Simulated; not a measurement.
# NiO2: a line through an energy map

How does the energy of NiO₂ (R-3m, No. 166; 12 atoms in the cell) vary with slide along a2, at slide along a1 = 0.125?

Program: an electronic-structure code. Level of theory: DFT PBE+D3(BJ), scalar-relativistic, plane waves, PAW. These are calculated values, not measurements.

6 further runs of the same task are left out: 6 set aside as unsound or not needed.

## Step 1: The system as given

Symmetry: R-3m, No. 166, trigonal system. Conventional cell: a = 2.810 Å, b = 2.810 Å, c = 14.437 Å, α = 90.00°, β = 90.00°, γ = 120.00°. Ni (site symmetry -3m) has 6 O at 1.88 Å as nearest neighbours. Around O (site symmetry 3m) lie 3 Ni at 1.88 Å.

As a file:

```xyz
3
Lattice="1.4052 0.8113 4.8124 -1.4052 0.8113 4.8124 0.0000 -1.6226 4.8124" Properties=species:S:1:pos:R:3 pbc="T T T"
Ni    0.0000    0.0000    0.0000
O     0.0000    0.0000    8.6805
O     0.0000    0.0000    5.7566
```

It goes back to an entry of the Materials Project, which need not be the stable form.

This cell was relaxed beforehand with the same method: volume 10.97 Å³/atom, gap on the mesh 1.00 eV.

## Step 2: Plan of the line

Gamma surface: rigid slide across a plane, one fault a cell; the plane is (1 0 1) of the conventional cell, and the faces at the cut hold O and Ni.

The axes are (1) slide along a1: 8 values from 0.000 to 0.875, periodic; (2) slide along a2: 8 values from 0.000 to 0.875, periodic.

Nothing else is relaxed (rigid halves, spacing across the cut fixed). Energies count from the perfect crystal. Points are written as (first, second).

The two vectors of the plane (Å): (1.405, -2.434, 0.000); (1.405, -0.811, -4.812).

## Step 3: Point (1/8, 0/8) of the map's two axes

Input file input.yaml:

```yaml
crystal:
  lattice:
    - [1.4051844765, -2.4338509074, 0.0]
    - [1.4051844765, -0.8112836358, -4.8123793364]
    - [8.6067549188, 4.5634704512, 0.0]
  atoms:
    - { symbol: Ni, position: [-0.09998125, 0.0, 0.79985] }
    - { symbol: Ni, position: [0.49376875, 0.0, 0.04985] }
    - { symbol: Ni, position: [-0.03748125, 0.0, 0.29985] }
    - { symbol: Ni, position: [0.43126875, 0.0, 0.54985] }
    - { symbol: O, position: [0.7831231528, 0.1962122837, 0.950165643] }
    - { symbol: O, position: [0.3768731528, 0.1962122837, 0.200165643] }
    - { symbol: O, position: [0.8456231528, 0.1962122837, 0.450165643] }
    - { symbol: O, position: [0.3143731528, 0.1962122837, 0.700165643] }
    - { symbol: O, position: [0.4856643472, 0.8037877163, 0.899534357] }
    - { symbol: O, position: [0.0794143472, 0.8037877163, 0.149534357] }
    - { symbol: O, position: [0.5481643472, 0.8037877163, 0.399534357] }
    - { symbol: O, position: [0.0169143472, 0.8037877163, 0.649534357] }
basis:
  ecutwfc: 520.0
kpoints:
  mp_grid: { grid: [10, 6, 3] }
hamiltonian:
  xc: pbe
  dispersion: d3bj
scf:
  occupations: { method: fermi_dirac, width: 0.05 }
output:
  forces: true
  stress: true
  eigenvalues: true
```

The run is started by

```bash
$ dft run input.yaml --threads 2 --pin off --max-ram 4096MiB --backend cpu --events-out ev --progress --plain --runs-dir out
```

What it wrote, cut to the lines that bear on the results:

```text
Warning: RAYON_NUM_THREADS=2 ignored (pool sized by the plan → 2); use --threads N
[...]
Pseudopotentials: kind: paw
Pseudopotential: Ni, paw, valence charge 18, recommended cutoff 420 eV (normal), Ni.paw
Pseudopotential: O, paw, valence charge 6, recommended cutoff 420 eV (normal), O.paw
Functional definition: PBE
[...]
Crystal: 12 atoms, lattice volume = 131.667 Å³
Basis set: ecut = 520 eV, 3553 PW (Γ), exchange–correlation on 48×80×150 points (8 copies of the dense FFT grid, shifted against one another)
Bands: 72, of which v1, the nominal top of the filled ones, is band 60 counted from 1 (59 counted from 0)
Symmetry: 1 space group operations
Space group: P1 (ITA 1), of the structure as read, at distance tolerance 5.1e-5 Å
k-points: 92 of 180 (time reversal used)
[...]
SCF iter   1: F=—  HF=-27887.967629 eV  |F-HF|=—  |Δ(HF+E_count)|=         —  Δρ=1.28e-2  dr2=1.54e-1  ethr=1.77e-3  ⟨swp⟩=6.7  Hψ=25367  notcnv=0
[...]
SCF iter  16: F=-27887.950538 eV  HF=-27887.950538 eV  |F-HF|=1.42e-8  |Δ(HF+E_count)|=   3.99e-8  Δρ=7.38e-6  dr2=5.96e-8  ethr=8.33e-11  ⟨swp⟩=4.9  Hψ=24664  notcnv=0
[...]
SCF converged after 16 iterations
Free energy (F): -27887.950538 eV
[...]
E sigma→0 (E₀):  -27887.950471 eV
Entropy (-TS):   -0.000135 eV (-0.011 meV/atom)
Fermi energy:    7.044872 eV
[...]
--- Forces (eV/Å), atoms counted from 1 ---
  atom   1  Ni     0.12067005    -0.34949017    -0.13463812
  atom   2  Ni    -0.85605146     5.24119322     2.12804396
  atom   3  Ni     0.12257078    -0.03905231     0.02811916
  atom   4  Ni     0.04538966     0.02796392     0.00904843
  atom   5  O      0.30537513    -4.30807316    -2.05109687
  atom   6  O      0.11895703    -0.09303880    -0.04570387
  atom   7  O     -0.01443526    -0.00914915    -0.01496063
  atom   8  O     -0.05583326     0.05161645     0.01194077
[...]
--- Stress (GPa, compression-positive) ---
       -1.945049       2.590367      -0.146252
        2.590363       8.280551       4.395567
       -0.146250       4.395568       2.380114
  P = ⅓ Tr σ = 2.9052 GPa (29.052 kbar)
--- Band table (eV; the first three rows and the last of 92) ---
[...]
```

It took 45 s on 2 threads of Intel Xeon 6975P-C (Granite Rapids), shared host; peak memory 1 GiB.

Energy on the map's scale: 962 mJ/m².

## Step 4: Point (1/8, 1/8) of the map's two axes

Input file input.yaml:

```yaml
crystal:
  lattice:
    - [1.4051844765, -2.4338509074, 0.0]
    - [1.4051844765, -0.8112836358, -4.8123793364]
    - [8.7824029784, 4.4620599967, -0.6015474171]
  atoms:
    - { symbol: Ni, position: [-0.09998125, -0.09998125, 0.79985] }
    - { symbol: Ni, position: [0.49376875, -0.00623125, 0.04985] }
    - { symbol: Ni, position: [-0.03748125, -0.03748125, 0.29985] }
    - { symbol: Ni, position: [0.43126875, -0.06873125, 0.54985] }
    - { symbol: O, position: [0.7831231528, 0.0774415783, 0.950165643] }
    - { symbol: O, position: [0.3768731528, 0.1711915783, 0.200165643] }
    - { symbol: O, position: [0.8456231528, 0.1399415783, 0.450165643] }
    - { symbol: O, position: [0.3143731528, 0.1086915783, 0.700165643] }
    - { symbol: O, position: [0.4856643472, 0.6913459217, 0.899534357] }
    - { symbol: O, position: [0.0794143472, 0.7850959217, 0.149534357] }
    - { symbol: O, position: [0.5481643472, 0.7538459217, 0.399534357] }
    - { symbol: O, position: [0.0169143472, 0.7225959217, 0.649534357] }
basis:
  ecutwfc: 520.0
kpoints:
  mp_grid: { grid: [10, 6, 3] }
hamiltonian:
  xc: pbe
  dispersion: d3bj
scf:
  occupations: { method: fermi_dirac, width: 0.05 }
output:
  forces: true
  stress: true
  eigenvalues: true
```

The run is started by

```bash
$ dft run input.yaml --threads 2 --pin off --max-ram 4096MiB --backend cpu --events-out ev --progress --plain --runs-dir out
```

What it wrote, cut to the lines that bear on the results:

```text
Warning: RAYON_NUM_THREADS=2 ignored (pool sized by the plan → 2); use --threads N
[...]
Pseudopotentials: kind: paw
Pseudopotential: Ni, paw, valence charge 18, recommended cutoff 420 eV (normal), Ni.paw
Pseudopotential: O, paw, valence charge 6, recommended cutoff 420 eV (normal), O.paw
Functional definition: PBE
[...]
Crystal: 12 atoms, lattice volume = 131.667 Å³
Basis set: ecut = 520 eV, 3547 PW (Γ), exchange–correlation on 48×80×150 points (8 copies of the dense FFT grid, shifted against one another)
Bands: 72, of which v1, the nominal top of the filled ones, is band 60 counted from 1 (59 counted from 0)
Symmetry: 1 space group operations
Space group: P1 (ITA 1), of the structure as read, at distance tolerance 5.1e-5 Å
k-points: 92 of 180 (time reversal used)
[...]
SCF converged after 14 iterations
Free energy (F): -27882.249046 eV
[...]
E sigma→0 (E₀):  -27882.231218 eV
Entropy (-TS):   -0.035657 eV (-2.971 meV/atom)
Fermi energy:    7.176778 eV
[...]
--- Forces (eV/Å), atoms counted from 1 ---
  atom   1  Ni     0.11247206    -0.10780984     0.77955593
  atom   2  Ni     6.89534204    28.27096395    10.13062355
  atom   3  Ni     0.21657673     0.27768831     0.04859556
  atom   4  Ni    -0.03837745     0.02889398     0.16440660
  atom   5  O     -7.92394266   -28.99567256   -10.26147219
  atom   6  O      0.10126338     0.18255486    -0.42488174
  atom   7  O      0.02921898    -0.01233572    -0.09079304
  atom   8  O     -0.02347611     0.03445302    -0.12226396
[...]
--- Stress (GPa, compression-positive) ---
        6.040294      13.341242       3.536464
       13.341242      46.615995      11.934689
        3.536472      11.934693       4.139921
  P = ⅓ Tr σ = 18.9321 GPa (189.321 kbar)
--- Band table (eV; the first three rows and the last of 92) ---
[...]
```

Run time: 41 s. Hardware: 2 threads of Intel Xeon 6975P-C (Granite Rapids), shared host; peak memory 1.1 GiB.

That is 7622 mJ/m² from the zero.

## Step 5: The run at (1/8, 2/8) of the map's two axes

Input file input.yaml:

```yaml
crystal:
  lattice:
    - [1.4051844765, -2.4338509074, 0.0]
    - [1.4051844765, -0.8112836358, -4.8123793364]
    - [8.9580510379, 4.3606495423, -1.2030948341]
  atoms:
    - { symbol: Ni, position: [-0.09998125, -0.1999625, 0.79985] }
    - { symbol: Ni, position: [0.49376875, -0.0124625, 0.04985] }
    - { symbol: Ni, position: [-0.03748125, -0.0749625, 0.29985] }
    - { symbol: Ni, position: [0.43126875, -0.1374625, 0.54985] }
    - { symbol: O, position: [0.7831231528, -0.0413291271, 0.950165643] }
    - { symbol: O, position: [0.3768731528, 0.146170873, 0.200165643] }
    - { symbol: O, position: [0.8456231528, 0.0836708729, 0.450165643] }
    - { symbol: O, position: [0.3143731528, 0.0211708729, 0.700165643] }
    - { symbol: O, position: [0.4856643472, 0.5789041271, 0.899534357] }
    - { symbol: O, position: [0.0794143472, 0.7664041271, 0.149534357] }
    - { symbol: O, position: [0.5481643472, 0.7039041271, 0.399534357] }
    - { symbol: O, position: [0.0169143472, 0.6414041271, 0.649534357] }
basis:
  ecutwfc: 520.0
kpoints:
  mp_grid: { grid: [10, 6, 3] }
hamiltonian:
  xc: pbe
  dispersion: d3bj
scf:
  occupations: { method: fermi_dirac, width: 0.05 }
output:
  forces: true
  stress: true
  eigenvalues: true
```

The run is started by

```bash
$ dft run input.yaml --threads 2 --pin off --max-ram 4096MiB --backend cpu --events-out ev --progress --plain --runs-dir out
```

What it wrote, cut to the lines that bear on the results:

```text
[...]
SCF converged after 14 iterations
Free energy (F): -27880.051299 eV
[...]
E sigma→0 (E₀):  -27880.027020 eV
Entropy (-TS):   -0.048559 eV (-4.047 meV/atom)
Fermi energy:    7.164029 eV
[...]
--- Forces (eV/Å), atoms counted from 1 ---
  atom   1  Ni     0.11622731    -0.12017690     1.47919548
  atom   2  Ni    16.43980277    33.55162299    -7.07410350
  atom   3  Ni    -0.06157195     0.31548983    -0.00107813
  atom   4  Ni     0.00493316     0.02666160     0.06003513
  atom   5  O    -17.88094002   -33.99245895     6.15677769
  atom   6  O      0.07539083     0.62111915    -0.40309680
  atom   7  O      0.07937512     0.01504417    -0.01425200
  atom   8  O     -0.01813291     0.00349276    -0.30424797
[...]
--- Stress (GPa, compression-positive) ---
       16.728658      23.866067      -5.850697
       23.866063      49.996874     -13.244640
       -5.850692     -13.244639       2.668564
  P = ⅓ Tr σ = 23.1314 GPa (231.314 kbar)
--- Band table (eV; the first three rows and the last of 92) ---
[...]
```

Wall time 38 s (2 threads of Intel Xeon 6975P-C (Granite Rapids), shared host); peak memory 1 GiB.

That is 10190 mJ/m² from the zero.

(Part 1 of 2 ends here.)
